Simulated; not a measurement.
**C₃H₉AlS₃: single points with varied inputs**

Aim: run C₃H₉AlS₃ under a spread of inputs, and see what each costs and gives.

Program: an electronic-structure code, Gaussian basis. Level of theory: the settings change from run to run. These are calculated values, not measurements.

## Step 1: The relaxed structure

The geometry comes from an earlier relaxation with PBE0-D4 in a triple-zeta def2 set; it is a stationary point, not always the lowest conformer.

16 atoms, charge 0, spin multiplicity 1.

Atoms are counted from 1 here; the program's logs count them from 0.

Bond lengths: C1–S2 1.825 Å, C1–H8 1.089 Å, C1–H9 1.089 Å, C1–H10 1.089 Å, S2–Al3 2.173 Å, Al3–S4 2.173 Å, Al3–S6 2.173 Å, S4–C5 1.825 Å, C5–H11 1.089 Å, C5–H12 1.089 Å, C5–H13 1.089 Å, S6–C7 1.825 Å, C7–H14 1.089 Å, C7–H15 1.089 Å, C7–H16 1.089 Å. Angles: S2–C1–H8 111.2°, S2–C1–H9 106.6°, S2–C1–H10 111.2°, H8–C1–H9 109.0°, H8–C1–H10 109.8°, H9–C1–H10 109.0°, C1–S2–Al3 100.7°, S2–Al3–S4 120.0°, S2–Al3–S6 120.0°, S4–Al3–S6 120.0°, Al3–S4–C5 100.7°, S4–C5–H11 106.6°, S4–C5–H12 111.2°, S4–C5–H13 111.2°, H11–C5–H12 109.0°, H11–C5–H13 109.0°, H12–C5–H13 109.8°, Al3–S6–C7 100.7° and more.

## Step 2: r2SCAN0/STO-3G

This run has atoms shaken by 0.15 Å, D4 dispersion.

Contents of in.yaml:

```yaml
crystal:
  periodic: [false, false, false]
  atoms:
    - {symbol: C, position_ang: [0.482365, -1.869044, 2.223718]}
    - {symbol: S, position_ang: [-0.651729, -1.766795, 0.993673]}
    - {symbol: Al, position_ang: [-0.177359, 0.226046, 0.094761]}
    - {symbol: S, position_ang: [1.478122, 1.201490, 0.915050]}
    - {symbol: C, position_ang: [1.607260, 2.708595, -0.102454]}
    - {symbol: S, position_ang: [-1.045174, 0.767076, -1.512704]}
    - {symbol: C, position_ang: [-2.164405, -0.686275, -2.082245]}
    - {symbol: H, position_ang: [0.386818, -1.368049, 3.039297]}
    - {symbol: H, position_ang: [0.301108, -3.011952, 2.738869]}
    - {symbol: H, position_ang: [1.459686, -1.888159, 2.148197]}
    - {symbol: H, position_ang: [1.975229, 3.308441, 0.019465]}
    - {symbol: H, position_ang: [2.159773, 2.503952, -1.383048]}
    - {symbol: H, position_ang: [0.670169, 3.055877, -0.008224]}
    - {symbol: H, position_ang: [-2.704303, -0.517555, -3.184984]}
    - {symbol: H, position_ang: [-2.872953, -0.737074, -1.240330]}
    - {symbol: H, position_ang: [-1.886492, -1.604443, -2.488045]}
basis:
  gaussian: {orbitals: STO-3G}
hamiltonian: {xc: {name: r2SCAN0}, dispersion: d4}
output: {forces: true}
```

On the command line:

```
dft run in.yaml --threads 2 --pin off --events-out ev --progress --plain --max-ram 22528MiB --backend cpu
```

Output (excerpt; [...] marks lines left out):

```text
Functional definition: r2SCAN0
  name "r2SCAN0"
  cite "Bursch, Neugebauer, Ehlert & Grimme, J. Chem. Phys. 156, 134105 (2022) doi:10.1063/5.0086040"
  cite "Furness, Kaplan, Ning, Perdew & Sun, J. Phys. Chem. Lett. 11, 8208 (2020) doi:10.1021/acs.jpclett.0c02405"
  cite "Furness, Kaplan, Ning, Perdew & Sun, J. Phys. Chem. Lett. 11, 9248 (2020) doi:10.1021/acs.jpclett.0c03077"
  parent r2scan
[...]
726 factors; integrals over basis functions are off by at most 3.9e-5 eV
[...]
mean field -41871.11028592 eV, -1538.7349217495 hartree, gradient 2.9e-5 eV, S^2 0.000000; 0 other end points of the search recorded, 0 dependent functions left out
[...]
reference -41871.11029258 eV, -1538.7349219945 hartree; 44, 44 occupied and 16, 16 virtual orbitals, 726 factors
Total energy: -41871.26439830 eV, -1538.7405852752 hartree
Atom 0 at     0.482365    -1.869044     2.223718 Å, force    -2.929033    -9.643239     1.337764 eV/Å
Atom 1 at    -0.651729    -1.766795     0.993673 Å, force    -2.040378     2.704186    -4.224249 eV/Å
Atom 2 at    -0.177359     0.226046     0.094761 Å, force     2.070879    -4.328463     5.468794 eV/Å
Atom 3 at     1.478122     1.201490     0.915050 Å, force     1.594059     0.828489     0.489030 eV/Å
Atom 4 at     1.607260     2.708595    -0.102454 Å, force   -20.998310   -43.285616   -14.607084 eV/Å
Atom 5 at    -1.045174     0.767076    -1.512704 Å, force    -3.553509     0.184645    -6.841245 eV/Å
Atom 6 at    -2.164405    -0.686275    -2.082245 Å, force    -2.315312     4.165175    -2.551793 eV/Å
Atom 7 at     0.386818    -1.368049     3.039297 Å, force    -1.823937     5.058998     6.316161 eV/Å
Atom 8 at     0.301108    -3.011952     2.738869 Å, force     0.727407     3.824186    -1.930354 eV/Å
Atom 9 at     1.459686    -1.888159     2.148197 Å, force     6.481123    -0.001797    -2.296660 eV/Å
Atom 10 at     1.975229     3.308441     0.019465 Å, force    27.833441    40.568463    11.065725 eV/Å
Atom 11 at     2.159773     2.503952    -1.383048 Å, force    -3.396646     0.551313     5.117478 eV/Å
Atom 12 at     0.670169     3.055877    -0.008224 Å, force    -4.893830     1.445090    -1.711526 eV/Å
Atom 13 at    -2.704303    -0.517555    -3.184984 Å, force     0.843073     1.613979     4.068148 eV/Å
Atom 14 at    -2.872953    -0.737074    -1.240330 Å, force    -0.360367    -0.767781    -0.964993 eV/Å
Atom 15 at    -1.886492    -1.604443    -2.488045 Å, force     2.761340    -2.917625     1.264804 eV/Å
Dipole moment:    -0.199213     0.096246    -0.162476 e Å
```

It took 6 s on 2 threads of AMD EPYC 7R13, shared host.

Largest force 50.428 eV/Å, dipole 1.32 D.

## Step 3: PBEsol/aug-cc-pVDZ

Options: density fitting with cc-pVTZ-jkfit, high accuracy.

Contents of in.yaml:

```yaml
crystal:
  periodic: [false, false, false]
  atoms:
    - {symbol: C, position_ang: [0.577354, -1.998151, 2.282581]}
    - {symbol: S, position_ang: [-0.546198, -1.928843, 0.846234]}
    - {symbol: Al, position_ang: [-0.000938, -0.001930, 0.002339]}
    - {symbol: S, position_ang: [1.539322, 1.202846, 0.950368]}
    - {symbol: C, position_ang: [1.563398, 2.652870, -0.157374]}
    - {symbol: S, position_ang: [-0.996619, 0.720920, -1.788946]}
    - {symbol: C, position_ang: [-2.145145, -0.658840, -2.116823]}
    - {symbol: H, position_ang: [0.385666, -1.178343, 2.972858]}
    - {symbol: H, position_ang: [0.377331, -2.941608, 2.789077]}
    - {symbol: H, position_ang: [1.619609, -1.978919, 1.968538]}
    - {symbol: H, position_ang: [2.317339, 3.333269, 0.236674]}
    - {symbol: H, position_ang: [1.838280, 2.369083, -1.171867]}
    - {symbol: H, position_ang: [0.599417, 3.158807, -0.165109]}
    - {symbol: H, position_ang: [-2.705474, -0.391490, -3.011923]}
    - {symbol: H, position_ang: [-2.841447, -0.796526, -1.291289]}
    - {symbol: H, position_ang: [-1.604793, -1.585845, -2.301140]}
basis:
  gaussian: {orbitals: aug-cc-pVDZ, fitting: {mean_field: cc-pVTZ-jkfit}}
hamiltonian: {xc: {name: PBEsol}}
accuracy: high
output: {forces: true}
```

Same command.

Output (excerpt; [...] marks lines left out):

```text
Functional definition: PBEsol
  name "PBEsol"
  cite "Perdew et al., Phys. Rev. Lett. 100, 136406 (2008) doi:10.1103/PhysRevLett.100.136406"
  cite "Perdew, Burke & Ernzerhof, Phys. Rev. Lett. 77, 3865 (1996) doi:10.1103/PhysRevLett.77.3865"
  parent pbesol
[...]
991 factors; integrals over basis functions are off by at most 2.2e-1 eV
[...]
mean field -42263.12616634 eV, -1553.1412396373 hartree, gradient 8.6e-8 eV, S^2 0.000000; 0 other end points of the search recorded, 0 dependent functions left out
[...]
reference -42263.12617865 eV, -1553.1412400894 hartree; 44, 44 occupied and 214, 214 virtual orbitals, 991 factors
Total energy: -42263.12617865 eV, -1553.1412400894 hartree
Atom 0 at     0.577354    -1.998151     2.282581 Å, force    -0.121786     0.063451    -0.200094 eV/Å
Atom 1 at    -0.546198    -1.928843     0.846234 Å, force    -0.349879    -0.360859    -0.146774 eV/Å
[...]
Atom 6 at    -2.145145    -0.658840    -2.116823 Å, force     0.169621     0.148497     0.091739 eV/Å
Atom 7 at     0.385666    -1.178343     2.972858 Å, force    -0.102802     0.432609     0.379610 eV/Å
Atom 8 at     0.377331    -2.941608     2.789077 Å, force    -0.099066    -0.485367     0.265194 eV/Å
Atom 9 at     1.619609    -1.978919     1.968538 Å, force     0.561786     0.001127    -0.161316 eV/Å
Atom 10 at     2.317339     3.333269     0.236674 Å, force     0.387925     0.354659     0.199138 eV/Å
Atom 11 at     1.838280     2.369083    -1.171867 Å, force     0.155550    -0.143526    -0.545089 eV/Å
Atom 12 at     0.599417     3.158807    -0.165109 Å, force    -0.512204     0.282149    -0.002526 eV/Å
Atom 13 at    -2.705474    -0.391490    -3.011923 Å, force    -0.292019     0.132893    -0.461421 eV/Å
Atom 14 at    -2.841447    -0.796526    -1.291289 Å, force    -0.382904    -0.074440     0.435504 eV/Å
Atom 15 at    -1.604793    -1.585845    -2.301140 Å, force     0.283439    -0.499646    -0.108618 eV/Å
Dipole moment:    -0.000067    -0.000009     0.000032 e Å
```

It took 20 s on 2 threads of AMD EPYC 7R13, shared host.

Largest force 0.585 eV/Å, dipole 0.00 D.

## Step 4: HSE06/pcseg-2

Options: atoms shaken by 0.08 Å, density fitting with cc-pVTZ-jkfit, finite nuclei.

Contents of in.yaml:

```yaml
crystal:
  periodic: [false, false, false]
  atoms:
    - {symbol: C, position_ang: [0.360989, -1.958660, 2.256585]}
    - {symbol: S, position_ang: [-0.663360, -1.688424, 1.003388]}
    - {symbol: Al, position_ang: [0.028640, 0.087352, 0.004524]}
    - {symbol: S, position_ang: [1.483645, 1.199375, 0.812422]}
    - {symbol: C, position_ang: [1.599540, 2.671161, -0.161504]}
    - {symbol: S, position_ang: [-1.050597, 0.664049, -1.884616]}
    - {symbol: C, position_ang: [-2.100586, -0.471850, -2.225819]}
    - {symbol: H, position_ang: [0.397039, -1.151119, 2.995245]}
    - {symbol: H, position_ang: [0.267812, -3.033242, 2.777547]}
    - {symbol: H, position_ang: [1.527590, -2.010466, 1.872772]}
    - {symbol: H, position_ang: [2.192629, 3.539706, 0.237909]}
    - {symbol: H, position_ang: [1.826897, 2.437387, -1.173914]}
    - {symbol: H, position_ang: [0.655475, 3.025133, -0.128811]}
    - {symbol: H, position_ang: [-2.711735, -0.379248, -2.897639]}
    - {symbol: H, position_ang: [-2.895969, -0.796332, -1.419191]}
    - {symbol: H, position_ang: [-1.686772, -1.688180, -2.389569]}
basis:
  gaussian: {orbitals: pcseg-2, fitting: {mean_field: cc-pVTZ-jkfit}, nuclear_model: gaussian}
hamiltonian: {xc: {name: HSE06}}
output: {forces: true}
```

On the command line:

```
dft run in.yaml --threads 2 --pin off --events-out ev --progress --plain --max-ram 22528MiB --backend cuda --devices 0, --max-vram 18GiB
```

Output (excerpt; [...] marks lines left out):

```text
Functional definition: HSE06
  name "HSE06"
  cite "Heyd, Scuseria & Ernzerhof, J. Chem. Phys. 118, 8207 (2003) doi:10.1063/1.1564060"
  cite "Krukau, Vydrov, Izmaylov & Scuseria, J. Chem. Phys. 125, 224106 (2006) doi:10.1063/1.2404663"
  cite "Heyd & Scuseria, J. Chem. Phys. 120, 7274 (2004) doi:10.1063/1.1668634"
  cite "Ernzerhof & Perdew, J. Chem. Phys. 109, 3313 (1998) doi:10.1063/1.476928"
  cite "Perdew, Burke & Ernzerhof, Phys. Rev. Lett. 77, 3865 (1996) doi:10.1103/PhysRevLett.77.3865"
  parent pbe
[...]
  # The whole range is PBE's own exchange, as in plane waves. The composition of these papers is wPBEh.
[...]
991 factors; integrals over basis functions are off by at most 9.0e-1 eV
991 factors; integrals over basis functions are off by at most 1.9e-7 eV
[...]
Atom 6 at    -2.100586    -0.471850    -2.225819 Å, force     0.713171   -11.173004     7.548529 eV/Å
Atom 7 at     0.397039    -1.151119     2.995245 Å, force    -0.224852    -0.426271     0.242835 eV/Å
Atom 8 at     0.267812    -3.033242     2.777547 Å, force    -0.259389     2.495790    -1.062695 eV/Å
Atom 9 at     1.527590    -2.010466     1.872772 Å, force    -2.627182     0.063662     0.972803 eV/Å
Atom 10 at     2.192629     3.539706     0.237909 Å, force     0.059539    -1.447551    -0.127496 eV/Å
Atom 11 at     1.826897     2.437387    -1.173914 Å, force     0.557392     0.036089    -0.773167 eV/Å
Atom 12 at     0.655475     3.025133    -0.128811 Å, force    -3.211825     1.503099    -0.337398 eV/Å
Atom 13 at    -2.711735    -0.379248    -2.897639 Å, force    -5.942788     1.835512    -8.162259 eV/Å
Atom 14 at    -2.895969    -0.796332    -1.419191 Å, force     1.497479     0.951673    -0.603649 eV/Å
Atom 15 at    -1.686772    -1.688180    -2.389569 Å, force    -0.643637     3.334261     0.103772 eV/Å
Dipole moment:     0.161405     0.159491     0.090610 e Å
```

Run time: 5.5 s. Hardware: 1 × H100 (card shared with other runs) with 2 threads of AMD EPYC 7R13, shared host.

Largest force 13.503 eV/Å, dipole 1.17 D.

## Step 5: PBE0-DH/def2-TZVPD

Options: atoms shaken by 0.08 Å.

Contents of in.yaml:

```yaml
crystal:
  periodic: [false, false, false]
  atoms:
    - {symbol: C, position_ang: [0.623933, -1.949587, 2.241820]}
    - {symbol: S, position_ang: [-0.466765, -1.810432, 0.802100]}
    - {symbol: Al, position_ang: [-0.126036, 0.011178, 0.118142]}
    - {symbol: S, position_ang: [1.665419, 1.139637, 1.083084]}
    - {symbol: C, position_ang: [1.602522, 2.814183, -0.111060]}
    - {symbol: S, position_ang: [-0.964325, 0.540282, -1.706651]}
    - {symbol: C, position_ang: [-2.215716, -0.630440, -1.941830]}
    - {symbol: H, position_ang: [0.498263, -1.106661, 2.955990]}
    - {symbol: H, position_ang: [0.359840, -2.914480, 2.693420]}
    - {symbol: H, position_ang: [1.696166, -1.925958, 1.999806]}
    - {symbol: H, position_ang: [2.295780, 3.276245, 0.186728]}
    - {symbol: H, position_ang: [1.931415, 2.384686, -1.335211]}
    - {symbol: H, position_ang: [0.639470, 3.016677, -0.191070]}
    - {symbol: H, position_ang: [-2.594595, -0.379566, -2.937433]}
    - {symbol: H, position_ang: [-2.796013, -0.717571, -1.226644]}
    - {symbol: H, position_ang: [-1.686532, -1.503375, -2.262878]}
basis:
  gaussian: {orbitals: def2-TZVPD}
hamiltonian: {xc: {name: PBE0-DH}}
```

Same command.

Output (excerpt; [...] marks lines left out):

```text
Functional definition: PBE0-DH
  name "PBE0-DH"
  cite "Brémond & Adamo, J. Chem. Phys. 135, 024106 (2011) doi:10.1063/1.3604569"
  cite "Perdew, Burke & Ernzerhof, Phys. Rev. Lett. 77, 3865 (1996) doi:10.1103/PhysRevLett.77.3865"
[...]
2487 factors; integrals over basis functions are off by at most 9.8e-4 eV
[...]
mean field -42337.78721707 eV, -1555.8849826445 hartree, gradient 3.3e-6 eV, S^2 0.000000; 0 other end points of the search recorded, 0 dependent functions left out
23 core orbitals not correlated: weight in the atoms' cores, before any rotation towards them, 1.000 or more for the frozen orbitals, at most 0.000 for the correlated occupied ones
reference -42337.78725647 eV, -1555.8849840923 hartree; 21, 21 occupied and 329, 329 virtual orbitals, 2487 factors
second order -37.56982756 eV of doubles, -0.00000000 eV of singles
Total energy: -42342.48348491 eV, -1556.0575673044 hartree
```

Run time: 8 s. Hardware: 1 × H100 (card shared with other runs) with 2 threads of AMD EPYC 7R13, shared host; peak host memory 2 GiB.

## Step 6: LC-wPBE/def2-mTZVP

Contents of in.yaml:

```yaml
crystal:
  periodic: [false, false, false]
  atoms:
    - {symbol: C, position_ang: [0.577354, -1.998151, 2.282581]}
    - {symbol: S, position_ang: [-0.546198, -1.928843, 0.846234]}
    - {symbol: Al, position_ang: [-0.000938, -0.001930, 0.002339]}
    - {symbol: S, position_ang: [1.539322, 1.202846, 0.950368]}
    - {symbol: C, position_ang: [1.563398, 2.652870, -0.157374]}
    - {symbol: S, position_ang: [-0.996619, 0.720920, -1.788946]}
    - {symbol: C, position_ang: [-2.145145, -0.658840, -2.116823]}
    - {symbol: H, position_ang: [0.385666, -1.178343, 2.972858]}
    - {symbol: H, position_ang: [0.377331, -2.941608, 2.789077]}
    - {symbol: H, position_ang: [1.619609, -1.978919, 1.968538]}
    - {symbol: H, position_ang: [2.317339, 3.333269, 0.236674]}
    - {symbol: H, position_ang: [1.838280, 2.369083, -1.171867]}
    - {symbol: H, position_ang: [0.599417, 3.158807, -0.165109]}
    - {symbol: H, position_ang: [-2.705474, -0.391490, -3.011923]}
    - {symbol: H, position_ang: [-2.841447, -0.796526, -1.291289]}
    - {symbol: H, position_ang: [-1.604793, -1.585845, -2.301140]}
basis:
  gaussian: {orbitals: def2-mTZVP}
hamiltonian: {xc: {name: LC-wPBE}}
output: {forces: true}
```

On the command line:

```
dft run in.yaml --threads 2 --pin off --events-out ev --progress --plain --max-ram 22528MiB --backend cpu
```

Output (excerpt; [...] marks lines left out):

```text
Functional definition: LC-wPBE
  name "LC-wPBE"
  cite "Vydrov & Scuseria, J. Chem. Phys. 125, 234109 (2006) doi:10.1063/1.2409292"
  cite "Heyd & Scuseria, J. Chem. Phys. 120, 7274 (2004) doi:10.1063/1.1668634"
  cite "Ernzerhof & Perdew, J. Chem. Phys. 109, 3313 (1998) doi:10.1063/1.476928"
  cite "Perdew, Burke & Ernzerhof, Phys. Rev. Lett. 77, 3865 (1996) doi:10.1103/PhysRevLett.77.3865"
  parent pbe
[...]
1857 factors; their error is unknown
612 factors; integrals over basis functions are off by at most 9.7e-6 eV
[...]
mean field -42352.01316827 eV, -1556.4077767082 hartree, gradient 3.8e-5 eV, S^2 0.000000; 0 other end points of the search recorded, 0 dependent functions left out
[...]
reference -42352.01316828 eV, -1556.4077767085 hartree; 44, 44 occupied and 128, 128 virtual orbitals, 1857 factors
Total energy: -42352.01316828 eV, -1556.4077767085 hartree
[...]
Atom 6 at    -2.145145    -0.658840    -2.116823 Å, force     0.032488     0.069867    -0.014596 eV/Å
Atom 7 at     0.385666    -1.178343     2.972858 Å, force     0.045184    -0.069967    -0.012116 eV/Å
Atom 8 at     0.377331    -2.941608     2.789077 Å, force     0.054361     0.085788    -0.002163 eV/Å
Atom 9 at     1.619609    -1.978919     1.968538 Å, force    -0.051296    -0.006908     0.065980 eV/Å
Atom 10 at     2.317339     3.333269     0.236674 Å, force    -0.069488    -0.017883    -0.071551 eV/Å
Atom 11 at     1.838280     2.369083    -1.171867 Å, force    -0.017624     0.064680     0.050275 eV/Å
Atom 12 at     0.599417     3.158807    -0.165109 Å, force     0.078901     0.003270    -0.028165 eV/Å
Atom 13 at    -2.705474    -0.391490    -3.011923 Å, force     0.016056    -0.068521     0.073116 eV/Å
Atom 14 at    -2.841447    -0.796526    -1.291289 Å, force     0.020306    -0.026179    -0.077229 eV/Å
Atom 15 at    -1.604793    -1.585845    -2.301140 Å, force    -0.075962     0.035454     0.001787 eV/Å
Dipole moment:    -0.000100    -0.000013     0.000031 e Å
```

Run time: 12 s. Hardware: 2 threads of AMD EPYC 7R13, shared host.

Largest force 0.174 eV/Å, dipole 0.00 D.

## Step 7: RPBE/6-31G

This run has charge +1, multiplicity 2, D4 dispersion.

in.yaml: that of step 6 with these lines changed.

```diff
@@ -20,4 +20,6 @@
 basis:
-  gaussian: {orbitals: def2-mTZVP}
-hamiltonian: {xc: {name: LC-wPBE}}
+  gaussian: {orbitals: 6-31G}
+total_charge: 1
+magnetization: {spin_polarized: true, initial_magnetization: 1}
+hamiltonian: {xc: {name: RPBE}, dispersion: d4}
 output: {forces: true}
```

Same command.

Output (excerpt; [...] marks lines left out):

```text
Functional definition: RPBE
  name "RPBE"
  cite "Hammer, Hansen & Nørskov, Phys. Rev. B 59, 7413 (1999) doi:10.1103/PhysRevB.59.7413"
  cite "Perdew, Burke & Ernzerhof, Phys. Rev. Lett. 77, 3865 (1996) doi:10.1103/PhysRevLett.77.3865"
[...]
1227 factors; integrals over basis functions are off by at most 2.0e-4 eV
[...]
mean field -42347.64412990 eV, -1556.2472175098 hartree, gradient 1.5e-5 eV, S^2 0.752926; 12 other end points of the search recorded, 0 dependent functions left out
[...]
reference -42347.64417209 eV, -1556.2472190603 hartree; 44, 43 occupied and 53, 54 virtual orbitals, 1227 factors
Total energy: -42349.02953641 eV, -1556.2981302598 hartree
Atom 0 at     0.577354    -1.998151     2.282581 Å, force     0.550150    -0.308444     0.927027 eV/Å
Atom 1 at    -0.546198    -1.928843     0.846234 Å, force    -1.302018    -1.215054    -0.646710 eV/Å
[...]
Atom 6 at    -2.145145    -0.658840    -2.116823 Å, force    -0.906612    -0.712247    -0.551479 eV/Å
Atom 7 at     0.385666    -1.178343     2.972858 Å, force    -0.035861     0.365805     0.266911 eV/Å
Atom 8 at     0.377331    -2.941608     2.789077 Å, force    -0.036736    -0.255628     0.156258 eV/Å
Atom 9 at     1.619609    -1.978919     1.968538 Å, force     0.435218     0.060379    -0.117483 eV/Å
Atom 10 at     2.317339     3.333269     0.236674 Å, force     0.195757     0.216060     0.071194 eV/Å
Atom 11 at     1.838280     2.369083    -1.171867 Å, force     0.116568    -0.070356    -0.360818 eV/Å
Atom 12 at     0.599417     3.158807    -0.165109 Å, force    -0.323031     0.210304    -0.003607 eV/Å
Atom 13 at    -2.705474    -0.391490    -3.011923 Å, force    -0.178834     0.031012    -0.244013 eV/Å
Atom 14 at    -2.841447    -0.796526    -1.291289 Å, force    -0.233919    -0.061289     0.317708 eV/Å
Atom 15 at    -1.604793    -1.585845    -2.301140 Å, force     0.204935    -0.340998    -0.040317 eV/Å
Dipole moment:    -0.112148     0.034466    -0.164993 e Å
```

Run time: 38 s. Hardware: 2 threads of AMD EPYC 7R13, shared host.

Largest force 1.895 eV/Å, ⟨S²⟩ 0.753.

(Continued in part 2 of 2.)
